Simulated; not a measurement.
# Hf3N2: interstitial H, part 2 of 3

What does interstitial H do to the electrons of Hf3N2 (R-3m host)? The defect is relaxed in a supercell and its densities are compared with the perfect crystal's.

DFT PBE, scalar-relativistic, plane waves, PAW.

## Step 3: Relaxing the defect cell

Atoms within 3.2 Å of the site are nudged at random by about 0.03 Å, and the nearest get small starting moments, so that symmetry and spin can break.

Input file input.yaml:

```yaml
crystal:
  lattice:
    - [6.397704, 0.0, 0.0]
    - [-1.599426, -0.923429, -7.754843]
    - [-1.599426, 8.310861, -1.0e-06]
  atoms:
    - { symbol: Hf, position: [0.3561456407, 0.6603164324, 0.7380464083], spin: 0.5 }
    - { symbol: Hf, position: [0.0207448198, 0.6618481221, 0.4097582425] }
    - { symbol: Hf, position: [0.683818, 0.661744, 0.073527] }
    - { symbol: Hf, position: [0.850485, 0.661745, 0.740194] }
    - { symbol: Hf, position: [0.5062495585, 0.6598063158, 0.4005658396], spin: 0.5 }
    - { symbol: Hf, position: [0.183818, 0.661744, 0.073527] }
    - { symbol: Hf, position: [0.816182, 0.338256, 0.926473] }
    - { symbol: Hf, position: [0.4854455089, 0.343185674, 0.5943634612] }
    - { symbol: Hf, position: [0.1497078227, 0.3392900379, 0.2600823084] }
    - { symbol: Hf, position: [0.316182, 0.338256, 0.926473] }
    - { symbol: Hf, position: [0.9904737465, 0.3391940635, 0.5959393653] }
    - { symbol: Hf, position: [0.649515, 0.338255, 0.259806] }
    - { symbol: Hf, position: [0.0, 0.0, 0.0] }
    - { symbol: Hf, position: [0.666667, 1.0e-06, 0.666667] }
    - { symbol: Hf, position: [0.333333, 0.999999, 0.333333] }
    - { symbol: Hf, position: [0.5, 0.0, 0.0] }
    - { symbol: Hf, position: [0.166667, 1.0e-06, 0.666667] }
    - { symbol: Hf, position: [0.833333, 0.999999, 0.333333] }
    - { symbol: "N", position: [0.49007, 0.164252, 0.796028] }
    - { symbol: "N", position: [0.156737, 0.164253, 0.462695] }
    - { symbol: "N", position: [0.823403, 0.164251, 0.129361] }
    - { symbol: "N", position: [0.99007, 0.164252, 0.796028] }
    - { symbol: "N", position: [0.656737, 0.164253, 0.462695] }
    - { symbol: "N", position: [0.323403, 0.164251, 0.129361] }
    - { symbol: "N", position: [0.676597, 0.835749, 0.870639] }
    - { symbol: "N", position: [0.3455087162, 0.8352468192, 0.5366398462], spin: 0.5 }
    - { symbol: "N", position: [0.00993, 0.835748, 0.203972] }
    - { symbol: "N", position: [0.176597, 0.835749, 0.870639] }
    - { symbol: "N", position: [0.843263, 0.835747, 0.537305] }
    - { symbol: "N", position: [0.50993, 0.835748, 0.203972] }
    - { symbol: H, position: [0.330350417, 0.5812560661, 0.4990803762], spin: 0.5 }
magnetization:
  spin_polarized: true
basis:
  ecutwfc: 420
  fft_grid_basis: typed
kpoints:
  mp_grid: { grid: [2, 2, 2] }
hamiltonian:
  xc: pbe
  pseudopotentials: { kind: paw }
scf:
  occupations: { method: gaussian, width: 0.05 }
output:
  forces: true
  stress: false
  eigenvalues: false
  bader: false
  write_density: false
  volumetric_format: npy
  populations: true
relax:
  adjacent_minimum: "off"
  max_steps: 30
  f_tol: 0.05
```

The run is started by

```
> dft run input.yaml --threads 4 --pin off --max-ram 10240MiB --backend cpu --events-out ev --progress --plain --runs-dir out
```

The log of the run:

```text
settings of this run that can trade accuracy for cost: output.eigenvalues: false. Do not mix this run's numbers with those of runs without the same settings; the input reference describes each key
Warning: RAYON_NUM_THREADS=4 ignored (pool sized by the plan → 4); use --threads N
Engine: dft, aarch64-unknown-linux-gnu
Pseudopotentials: kind: paw
Pseudopotential: Hf, paw, valence charge 26, recommended cutoff 420 eV (normal), Hf.paw
Pseudopotential: N, paw, valence charge 5, recommended cutoff 420 eV (normal), N.paw
Pseudopotential: H, paw, valence charge 1, recommended cutoff 420 eV (normal), H.paw
Functional definition: PBE
  parameter kappa = 0.804
  parameter beta = 0.06672455060314922
  exchange = pbe_x(kappa = kappa, mu = beta*pi^2/3)
  correlation = pbe_c(beta = beta)
Crystal: 31 atoms, lattice volume = 412.328 Å³
Basis set: ecut = 420 eV, 8073 PW (Γ), exchange–correlation on 90×108×120 points (8 copies of the dense FFT grid, shifted against one another)
Bands: 319, of which v1, the nominal top of the filled ones, is band 265 counted from 1 (264 counted from 0)
Symmetry: 1 space group operations
Space group: P1 (ITA 1), of the structure as read, at distance tolerance 7.4e-5 Å
Magnetic group: BNS 1.1 (UNI 1), of the structure as read, at distance tolerance 7.4e-5 Å
k-points: 8
Non-local potential: Hf, projectors of the file, l = 0: 3, l = 1: 2, l = 2: 2, l = 3: 3
Non-local potential: N, projectors of the file, l = 0: 2, l = 1: 2, l = 2: 1
Non-local potential: H, projectors of the file, l = 0: 2, l = 1: 1
PAW form: soft (Blöchl's): semilocal exchange-correlation on the pseudo side does not see the compensation charge
PAW one-centre angular grid: Hf, 590 points (default); XC on 64 Gauss nodes
PAW one-centre angular grid: N, 110 points (default); XC on 64 Gauss nodes
PAW one-centre angular grid: H, 110 points (default); XC on 64 Gauss nodes
Initial density: superposition of atomic densities (chi_scale 0.1, normalization cell, long waves kept (reshape's long-wave potential 0.99 eV rms))
Starting moments: Σ|m| = 2 μB on 4 of 31 sites
Initial wavefunctions: pseudopotential atomic-orbital guess
Functional: x = pbe(κ = 0.804, μ = 0.2195149727645171), c = pbe(β = 0.06672455060314922)
SCF iter   1: F=—  HF=-287681.843920 eV  |F-HF|=—  |Δ(HF+E_count)|=         —  Δρ=4.55e-2 (↑4.50e-2 ↓4.55e-2)  dr2=2.60e2  dr2_m=1.87e-1  M=0.386 μB ∫|m|=0.726 μB  β_m=0.30  ethr=3.10e-3  ⟨swp⟩=5.4  Hψ=14828  notcnv=0  defer=125
Mixer restart at iter 1: flushing history
preconditioner: auto → Kerker (q_TF=auto, 2.844 Å⁻¹)  [metal: Δε(μ)=0.026 eV  Ē_g=17.528 eV  σ=0.050 eV  W_gap=0.28  n_scr=160 (ndim 8)  ℏωp=40.6 eV  f_vac=0.000  D(μ)=9.80/eV (n_scr^D=62)]
spin=Collinear: Kerker preconditioning applied to the charge; magnetization (m = ρ↑ − ρ↓) channel mixes plain (no charge-response kernel on spin).
SCF iter   2: F=—  HF=-287671.600505 eV  |F-HF|=—  |Δ(HF+E_count)|=    1.02e1  Δρ=3.45e-2 (↑3.33e-2 ↓3.45e-2)  dr2=1.73e2  dr2_m=1.25e-1  M=0.158 μB ∫|m|=0.593 μB  β_m=0.63  ethr=3.10e-3  ⟨swp⟩=2.0  Hψ=5995  notcnv=0  defer=760
SCF iter   3: F=—  HF=-287652.489089 eV  |F-HF|=—  |Δ(HF+E_count)|=    1.91e1  Δρ=1.41e-2 (↑1.40e-2 ↓1.41e-2)  dr2=2.12e1  dr2_m=2.08e-3  M=-0.046 μB ∫|m|=0.161 μB  β_m=0.59  ethr=3.10e-3  ⟨swp⟩=3.3  Hψ=9060  notcnv=0  defer=755
SCF iter   4: F=—  HF=-287649.465028 eV  |F-HF|=—  |Δ(HF+E_count)|=    3.02e0  Δρ=7.90e-3 (↑7.90e-3 ↓7.80e-3)  dr2=1.39e0  dr2_m=7.69e-3  M=-0.147 μB ∫|m|=0.168 μB  β_m=0.66  ethr=3.10e-3  ⟨swp⟩=3.6  Hψ=10239  notcnv=0  defer=757
SCF iter   5: F=—  HF=-287649.584502 eV  |F-HF|=—  |Δ(HF+E_count)|=   1.19e-1  Δρ=3.85e-3 (↑3.74e-3 ↓3.85e-3)  dr2=3.56e-1  dr2_m=1.19e-3  M=-0.090 μB ∫|m|=0.103 μB  β_m=0.66  ethr=2.62e-4  ⟨swp⟩=2.3  Hψ=8886  notcnv=0  defer=753
SCF iter   6: F=—  HF=-287649.554825 eV  |F-HF|=—  |Δ(HF+E_count)|=   2.97e-2  Δρ=1.85e-3 (↑1.79e-3 ↓1.85e-3)  dr2=1.23e-1  dr2_m=6.12e-5  M=-0.045 μB ∫|m|=0.055 μB  β_m=0.76  ethr=6.73e-5  ⟨swp⟩=2.1  Hψ=9456  notcnv=0  defer=753
SCF iter   7: F=—  HF=-287649.533802 eV  |F-HF|=—  |Δ(HF+E_count)|=         —  Δρ=6.97e-4 (↑6.48e-4 ↓6.97e-4)  dr2=1.33e-2  dr2_m=3.97e-5  M=-0.023 μB ∫|m|=0.029 μB  β_m=0.76  ethr=2.33e-5  ⟨swp⟩=2.2  Hψ=9463  notcnv=0  defer=753
Mixer restart at iter 7: flushing history
SCF iter   8: F=—  HF=-287649.533697 eV  |F-HF|=—  |Δ(HF+E_count)|=   1.05e-4  Δρ=3.78e-4 (↑3.70e-4 ↓3.78e-4)  dr2=2.63e-3  dr2_m=8.28e-6  M=-0.015 μB ∫|m|=0.018 μB  β_m=0.75  ethr=2.52e-6  ⟨swp⟩=2.1  Hψ=9253  notcnv=0  defer=753
SCF iter   9: F=—  HF=-287649.533904 eV  |F-HF|=—  |Δ(HF+E_count)|=   2.07e-4  Δρ=2.26e-4 (↑2.26e-4 ↓2.25e-4)  dr2=1.01e-3  dr2_m=2.69e-6  M=-0.010 μB ∫|m|=0.012 μB  β_m=0.69  ethr=4.98e-7  ⟨swp⟩=3.1  Hψ=9655  notcnv=0  defer=753
SCF iter  10: F=—  HF=-287649.533692 eV  |F-HF|=—  |Δ(HF+E_count)|=   2.12e-4  Δρ=1.05e-4 (↑1.05e-4 ↓1.03e-4)  dr2=6.69e-4  dr2_m=4.68e-7  M=-0.005 μB ∫|m|=0.007 μB  β_m=0.84  ethr=1.90e-7  ⟨swp⟩=2.3  Hψ=9280  notcnv=0  defer=753
SCF iter  11: F=—  HF=-287649.533614 eV  |F-HF|=—  |Δ(HF+E_count)|=   7.75e-5  Δρ=7.21e-5 (↑7.21e-5 ↓6.98e-5)  dr2=1.36e-4  dr2_m=1.36e-7  M=-0.003 μB ∫|m|=0.004 μB  β_m=0.80  ethr=1.27e-7  ⟨swp⟩=2.0  Hψ=7324  notcnv=0  defer=753
SCF iter  12: F=-287649.533572 eV  HF=-287649.533598 eV  |F-HF|=2.60e-5  |Δ(HF+E_count)|=   1.61e-5  Δρ=2.77e-5 (↑2.73e-5 ↓2.77e-5)  dr2=3.09e-5  dr2_m=2.69e-8  M=-0.001 μB ∫|m|=0.002 μB  ethr=1.18e-8  ⟨swp⟩=2.9  Hψ=18832  notcnv=0
WARN: the starting moments were not kept: the SCF closed with an absolute magnetisation of 1.6e-3 μB, where they sum to 2 μB in size (4 sites). That is at most 0.1 of that sum. Measured as dr2_m measures the in/out step, that magnetisation stands 4.1e-8 eV from none, at or under the dr2_threshold of 6.3e-5 eV: it is no larger than a step whose dr2_m would equal this threshold. The system may hold no moment; this SCF shows only that its start led to no more than that. To try another start: raise the starting moments (crystal.atoms[].spin, magnetization.per_species, magnetization.initial_magnetization, or on a non-collinear deck that types none of these the spinor_matrix: blocks that start its atoms; where the total moment is fixed, keep their sum and leave initial_magnetization as it is; typed ones take the place of any that the run laid by itself, positive ones on a crystal's lanthanoids without a Hubbard term where scf.initial_density.shell_occupations: [] is typed) or, if the notice of its spin-set hold's release reads "site moments contracting" or "site moments show no strong build", lengthen the hold (scf.mixing.spin_hold: { on: { confirm: 4 } }). Each may lead to a state that holds a moment. A second SCF, from the converged charge density, with the starting moments and any scf.initial_density.shell_occupations laid on it anew, would have followed, and was not run: the deck does not ask for one (magnetization.retry_lost_moments is false, the default). To let it run, set magnetization.retry_lost_moments: true and run the deck again, where that key's refused combinations let it; where memory then withholds it, that run's warning says so.
SCF 1 converged in 12 iterations: F = -287649.533572 eV  dr2 = 3.09e-5
relax step   1: F+E_penalty+E_count = -287649.53357226 eV  Δ(F+E_penalty+E_count) = +0.000e0 eV  max|allowed force component| = 4.717e0 eV/Å  Δτ_max = 0.0000 Å  (12 SCF iters, dr2 threshold 6.25e-5 eV, accepted)
[... from here on, the SCF cycles and remarks between the steps are left out ...]
relax step   2: F+E_penalty+E_count = -287650.74136537 eV  Δ(F+E_penalty+E_count) = -1.208e0 eV  max|allowed force component| = 2.099e0 eV/Å  Δτ_max = 0.1943 Å  (9 SCF iters, dr2 threshold 1.00e-4 eV, accepted)
relax step   3: F+E_penalty+E_count = -287651.13508078 eV  Δ(F+E_penalty+E_count) = -3.937e-1 eV  max|allowed force component| = 1.144e0 eV/Å  Δτ_max = 0.1974 Å  (8 SCF iters, dr2 threshold 1.00e-4 eV, accepted)
relax step   4: F+E_penalty+E_count = -287651.32196502 eV  Δ(F+E_penalty+E_count) = -1.869e-1 eV  max|allowed force component| = 4.335e-1 eV/Å  Δτ_max = 0.2000 Å  (8 SCF iters, dr2 threshold 1.00e-4 eV, accepted)
relax step   5: F+E_penalty+E_count = -287651.33875083 eV  Δ(F+E_penalty+E_count) = -1.679e-2 eV  max|allowed force component| = 2.283e-1 eV/Å  Δτ_max = 0.1546 Å  (8 SCF iters, dr2 threshold 2.70e-5 eV, accepted)
relax step   6: F+E_penalty+E_count = -287651.35289206 eV  Δ(F+E_penalty+E_count) = -1.414e-2 eV  max|allowed force component| = 1.479e-1 eV/Å  Δτ_max = 0.0332 Å  (6 SCF iters, dr2 threshold 7.49e-6 eV, accepted)
relax step   7: F+E_penalty+E_count = -287651.35995476 eV  Δ(F+E_penalty+E_count) = -7.063e-3 eV  max|allowed force component| = 6.427e-2 eV/Å  Δτ_max = 0.0164 Å  (6 SCF iters, dr2 threshold 6.07e-6 eV, accepted)
relax step   8: F+E_penalty+E_count = -287651.36165335 eV  Δ(F+E_penalty+E_count) = -1.699e-3 eV  max|allowed force component| = 2.237e-2 eV/Å  Δτ_max = 0.0100 Å  (9 SCF iters, accepted)
SCF converged after 9 iterations
Magnetization: -0.0000 μB (264.5000 up, 264.5000 down)
Absolute magnetization: 0.0000 μB (∫|ρ↑−ρ↓|, with the PAW one-centre terms)
Spin contamination: 0.0000 ħ² per cell (⟨S²⟩ above its minimum at these occupations)
Per-site moments (μB) at R_I (Å): [(-2.782768861314718e-8, 0.9281979716685004), (-3.6540921665909676e-8, 0.9284851077680406), (-6.832952883142765e-8, 0.931104300855004), (2.814306666962177e-8, 0.9310507190808298), (5.350279097635211e-8, 0.9252257993612133), (2.990140668711362e-8, 0.9302664360875407), (3.8407069871290786e-8, 0.9314919418781935), (5.269146385400072e-8, 0.9258980828940258), (1.7227870884160233e-8, 0.9289945612590427), (-3.7623073725002405e-8, 0.9303032595000676), (-5.743547753301817e-8, 0.9265211125856808), (-3.27391729945199e-8, 0.9311151817362068), (2.9451776113304343e-9, 0.9260123879528267), (5.135746608534103e-10, 0.9308990162276822), (1.8386032885828052e-8, 0.9286087660189731), (-1.388738434174276e-8, 0.9259022843509757), (9.946433784754252e-10, 0.9289123744384213), (-1.2366576435049019e-8, 0.9310045241497047), (-3.787197524155668e-9, 0.9259022843509757), (1.8620650262344804e-8, 0.9301566155696616), (4.547393758697322e-9, 0.9293226363804674), (1.2134989444687167e-9, 0.92758040093905), (-1.2427598228246582e-8, 0.9286087660189731), (-8.71108804526146e-9, 0.9296935451032295), (-7.374908461784977e-10, 0.9291908023113745), (-8.855756959708225e-9, 0.930192165337694), (-9.077156405850894e-9, 0.9260123879528267), (1.2368769105769878e-8, 0.9294261065197509), (2.0726873058230303e-9, 0.9289123744384213), (6.859849393742701e-9, 0.9275442361242847), (5.3461226741968665e-9, 0.9252257993612133)]
Free energy (F): -287651.361653 eV
Harris-Foulkes:  -287651.361653 eV  (|F-HF|=3.14e-8)
Internal energy: -287651.350956 eV  (E = F + TS)
E sigma→0 (E₀):  -287651.356304 eV
Entropy (-TS):   -0.010698 eV (-0.345 meV/atom)
Fermi energy:    22.163524 eV
--- Per-component energies (eV) ---
  E_band       = 2311.289123
  E_kinetic    = 9234.453655
  E_local      = -87769.007677  (includes V_loc(G=0)·N_el)
  E_nonlocal   = -21844.158752
  E_hartree    = 41530.463903
  E_xc         = -6151.494330
  E_vxc        = -5749.532687  (∫ρ·V_xc dr)
  E_paw        = -126226.710231  (= ΣΔE_a)
  E_vpaw       = 25378.617669  (= ΣTr[D̂ρ^β])
  E_aug_tail   = 0.000028  (compensation charges beyond the density's cutoff)
  E_ewald      = -96424.897552
  E_smearing   = -0.010698  (= −TS)
  E_closure    = -0.000000  (closes the sum)
  Σ components = -287651.361653   (vs F -287651.361653, Δ=0.00e0)
--- Forces (eV/Å), atoms counted from 1 ---
  atom   1  Hf    -0.00236862     0.01637943    -0.00094183
  atom   2  Hf    -0.01925033    -0.01830213     0.00138238
  atom   3  Hf     0.01683409     0.01864294    -0.01272215
  atom   4  Hf     0.00329583    -0.01457899     0.01068084
  atom   5  Hf    -0.00686009     0.00342534     0.01086390
  atom   6  Hf    -0.01408982     0.02120479     0.00589647
  atom   7  Hf    -0.00037788    -0.01570786     0.01212866
  atom   8  Hf     0.02237030     0.00820322    -0.01066259
  atom   9  Hf     0.00397677    -0.01859366    -0.00384394
  atom  10  Hf     0.01396977    -0.01093438    -0.00374289
  atom  11  Hf    -0.01517031    -0.00820279    -0.01798637
  atom  12  Hf     0.00282226     0.02010574    -0.00203906
  atom  13  Hf     0.00103121     0.00668217    -0.00644798
  atom  14  Hf     0.00281320     0.00600454     0.00142461
  atom  15  Hf    -0.00164089    -0.00336802    -0.00462919
  atom  16  Hf     0.00705853    -0.00882534     0.00220639
  atom  17  Hf    -0.00145811     0.00307813     0.01364061
  atom  18  Hf     0.00145447    -0.00682069     0.00265354
  atom  19  N      0.00708584    -0.01414657    -0.00901159
  atom  20  N      0.00179338    -0.01118807     0.00565321
  atom  21  N      0.00585121    -0.00636442     0.00052100
  atom  22  N     -0.00872839    -0.01135104    -0.00314547
  atom  23  N      0.00341995     0.00078393    -0.00640570
  atom  24  N     -0.00086377    -0.00510582     0.00192655
  atom  25  N     -0.00549378     0.00795416    -0.00086848
  atom  26  N     -0.00098583     0.00900456    -0.00103008
  atom  27  N     -0.01054196     0.00887131     0.00756842
  atom  28  N     -0.00265435     0.00824615     0.00165607
  atom  29  N      0.00201803     0.00534080     0.00536997
  atom  30  N     -0.00023459     0.01182786     0.00179406
  atom  31  H     -0.00507461    -0.00226771    -0.00192940
  max |Σ_I F_I| component: 4.01e-5 eV/Å
--- Relaxed structure (8 steps of the walk, 8 accepted, 0 SCFs on fresh bases) ---
  F+E_penalty+E_count = -287651.36165335 eV   max|allowed force component| = 2.237e-2 eV/Å
  atoms:
    - { symbol: Hf, position: [0.3532668528766075, 0.6650246047502557, 0.7424979569286835] }
    - { symbol: Hf, position: [0.018918282627642474, 0.6664219426851146, 0.4076768969941031] }
    - { symbol: Hf, position: [0.6863660361234905, 0.6645287469159711, 0.07518638830366578] }
    - { symbol: Hf, position: [0.8531385219409582, 0.6655663357266305, 0.7414480634311419] }
    - { symbol: Hf, position: [0.5221583768289294, 0.6665227183825712, 0.40777586543421035] }
    - { symbol: Hf, position: [0.18687475057525268, 0.6648108591177219, 0.07577747825829056] }
    - { symbol: Hf, position: [0.8193108942974361, 0.3409078921064135, 0.9245929103779622] }
    - { symbol: Hf, position: [0.48700367704901415, 0.33895458083236596, 0.5922044323875035] }
    - { symbol: Hf, position: [0.1525816493242636, 0.3403903278156704, 0.2572990535105225] }
    - { symbol: Hf, position: [0.31888965478857323, 0.3406397406487106, 0.9239670627646045] }
    - { symbol: Hf, position: [0.9839192428504475, 0.33885987759631625, 0.5920685484988486] }
    - { symbol: Hf, position: [0.652716385345216, 0.3399807601746482, 0.25832646111755] }
    - { symbol: Hf, position: [0.0025714441426026645, 0.002517649942767153, -0.00020031355347310391] }
    - { symbol: Hf, position: [0.6698435710875779, 0.0030677620112089642, 0.6664500931662803] }
    - { symbol: Hf, position: [0.33651534147943996, 1.0026569791981805, 0.33335258434887677] }
    - { symbol: Hf, position: [0.5031557191365765, 0.0028906452013870145, 3.0031770618360164e-5] }
    - { symbol: Hf, position: [0.16940127873943914, 0.0028527776383214043, 0.6664625351046997] }
    - { symbol: Hf, position: [0.8360018385346794, 1.0024133337683903, 0.3333614177478639] }
    - { symbol: N, position: [0.4934771538917373, 0.1696589431888567, 0.7978135159482485] }
    - { symbol: N, position: [0.1602364992740084, 0.1698488388620713, 0.4629027852099542] }
    - { symbol: N, position: [0.8265852447351744, 0.16998185599284116, 0.12982960767019364] }
    - { symbol: N, position: [0.9941039929898112, 0.17019094689592681, 0.7976803131811461] }
    - { symbol: N, position: [0.6597116785994193, 0.1703312827357734, 0.46209085738143635] }
    - { symbol: N, position: [0.32614421178937303, 0.169547890715216, 0.12978794687113818] }
    - { symbol: N, position: [0.6792053469554763, 0.8354731196780978, 0.8699539473820473] }
    - { symbol: N, position: [0.34566460714829766, 0.8356356973647765, 0.5369056887049856] }
    - { symbol: N, position: [0.012413904804398135, 0.8357677254897402, 0.202069271018852] }
    - { symbol: N, position: [0.17970855967320576, 0.835927547242797, 0.8699900827118826] }
    - { symbol: N, position: [0.8461099737422493, 0.835128903150803, 0.5376536544478674] }
    - { symbol: N, position: [0.5118210600947277, 0.8352362346335195, 0.20215108789099862] }
    - { symbol: H, position: [0.25354747885397366, 0.5026600105369327, 0.500064622689297] }
--- Löwdin populations: 31 sites ---
  site symbol       q [e]    m [muB]
     0     Hf     25.5811    -0.0000
     1     Hf     25.5797    -0.0000
     2     Hf     25.5883    -0.0000
     3     Hf     25.5868     0.0000
     4     Hf     25.5838     0.0000
     5     Hf     25.5880     0.0000
     6     Hf     25.5883     0.0000
     7     Hf     25.5804     0.0000
     8     Hf     25.5808     0.0000
     9     Hf     25.5881    -0.0000
    10     Hf     25.5836    -0.0000
    11     Hf     25.5869    -0.0000
    12     Hf     25.2692     0.0000
    13     Hf     25.2815    -0.0000
    14     Hf     25.2740     0.0000
    15     Hf     25.2693    -0.0000
    16     Hf     25.2742     0.0000
    17     Hf     25.2814    -0.0000
    18      N      5.6585    -0.0000
    19      N      5.6600     0.0000
    20      N      5.6597     0.0000
    21      N      5.6565     0.0000
    22      N      5.6531    -0.0000
    23      N      5.6616    -0.0000
    24      N      5.6596     0.0000
    25      N      5.6602    -0.0000
    26      N      5.6587    -0.0000
    27      N      5.6615     0.0000
    28      N      5.6531     0.0000
    29      N      5.6565     0.0000
    30      H      1.0806     0.0000
  spilling = 0.002562 (of n_electrons = 529.000000)
settings of this run that can trade accuracy for cost: output.eigenvalues: false. Do not mix this run's numbers with those of runs without the same settings; the input reference describes each key
```

It took 8.6 min on 4 threads of Arm Neoverse V1, shared host; peak memory 3.4 GiB.

```
step  energy from step 1 (eV)  largest force component (eV/Å)
   1                    0.000                           4.717
   2                   -1.208                           2.099
   3                   -1.602                           1.144
   4                   -1.788                           0.433
   5                   -1.805                           0.228
   6                   -1.819                           0.148
   7                   -1.826                           0.064
   8                   -1.828                           0.022
```

[end of part 2 of 3]
